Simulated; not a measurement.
# MoRh under changes of volume

One of the cells (15.015 Å³/atom); the others are scaled copies at fixed shape and fractional positions:

```xyz
2
Lattice="2.7954 0.0000 0.0000 -1.3977 2.4209 0.0000 0.0000 0.0000 4.4374" Properties=species:S:1:pos:R:3 pbc="T T T"
Rh    0.0000    1.6139    0.0000
Mo    0.0000    0.0000    2.2187
```

The cell comes from a database or a generator and needn't be the stable form of this composition.

```yaml
Program: an electronic-structure code
Functional: PBE0
Potentials_or_basis: built-in PAW
Cutoff: "420 eV (not typed: the program's choice for these potentials)"
k_mesh: 6 × 6 × 4
Occupations: fermi-dirac, width 0.05 eV
Spin: no spin polarisation
```

```tsv
volume (Å³/atom)	energy over the lowest point (meV/atom)	pressure (GPa)
14.114	0.35	3.4
14.414	0.00	-2.9
14.715	10.91	-8.6
15.015	31.83	-13.6
15.315	61.62	-18.1
15.616	99.26	-22.0
15.916	?	?
```

Q: What does the run at 15.916 Å³/atom give?

A: Energy over the lowest point 143.91 meV/atom; pressure -25.5 GPa.

Worked out: A Birch-Murnaghan fit of order 3 (a polynomial in V^(-2/3)) to the other rows has its minimum at 14.27 Å³/atom with B0 = V·E''(V) = 304 GPa and B' = 4.8 at fixed shape and positions, which overstates the stiffness. It gives 143.73 meV/atom at 15.916 Å³/atom, against the run's 143.91, and -dE/dV = -25.4 GPa, against -25.5.

Energies are extrapolated to zero smearing.

Caveats: all runs use coarse meshes; the PAW data sets come from PBE, with cores solved anew for the run's functional, which leaves a small shift of forces and pressure; the thresholds are loose for stress.

Timing: 7 timed runs behind this (PBE0 single point; inputs of 2 atoms) took 32 to 33 s of wall time each (median 33 s), on 2 threads of Intel Xeon at 2.7 GHz. Launch command: `dft run input.yaml --threads 2 --pin off --max-ram 5632MiB --backend cpu --events-out ev --progress --plain --runs-dir out`. The hosts were shared, so the times are rough. The program was a development build.
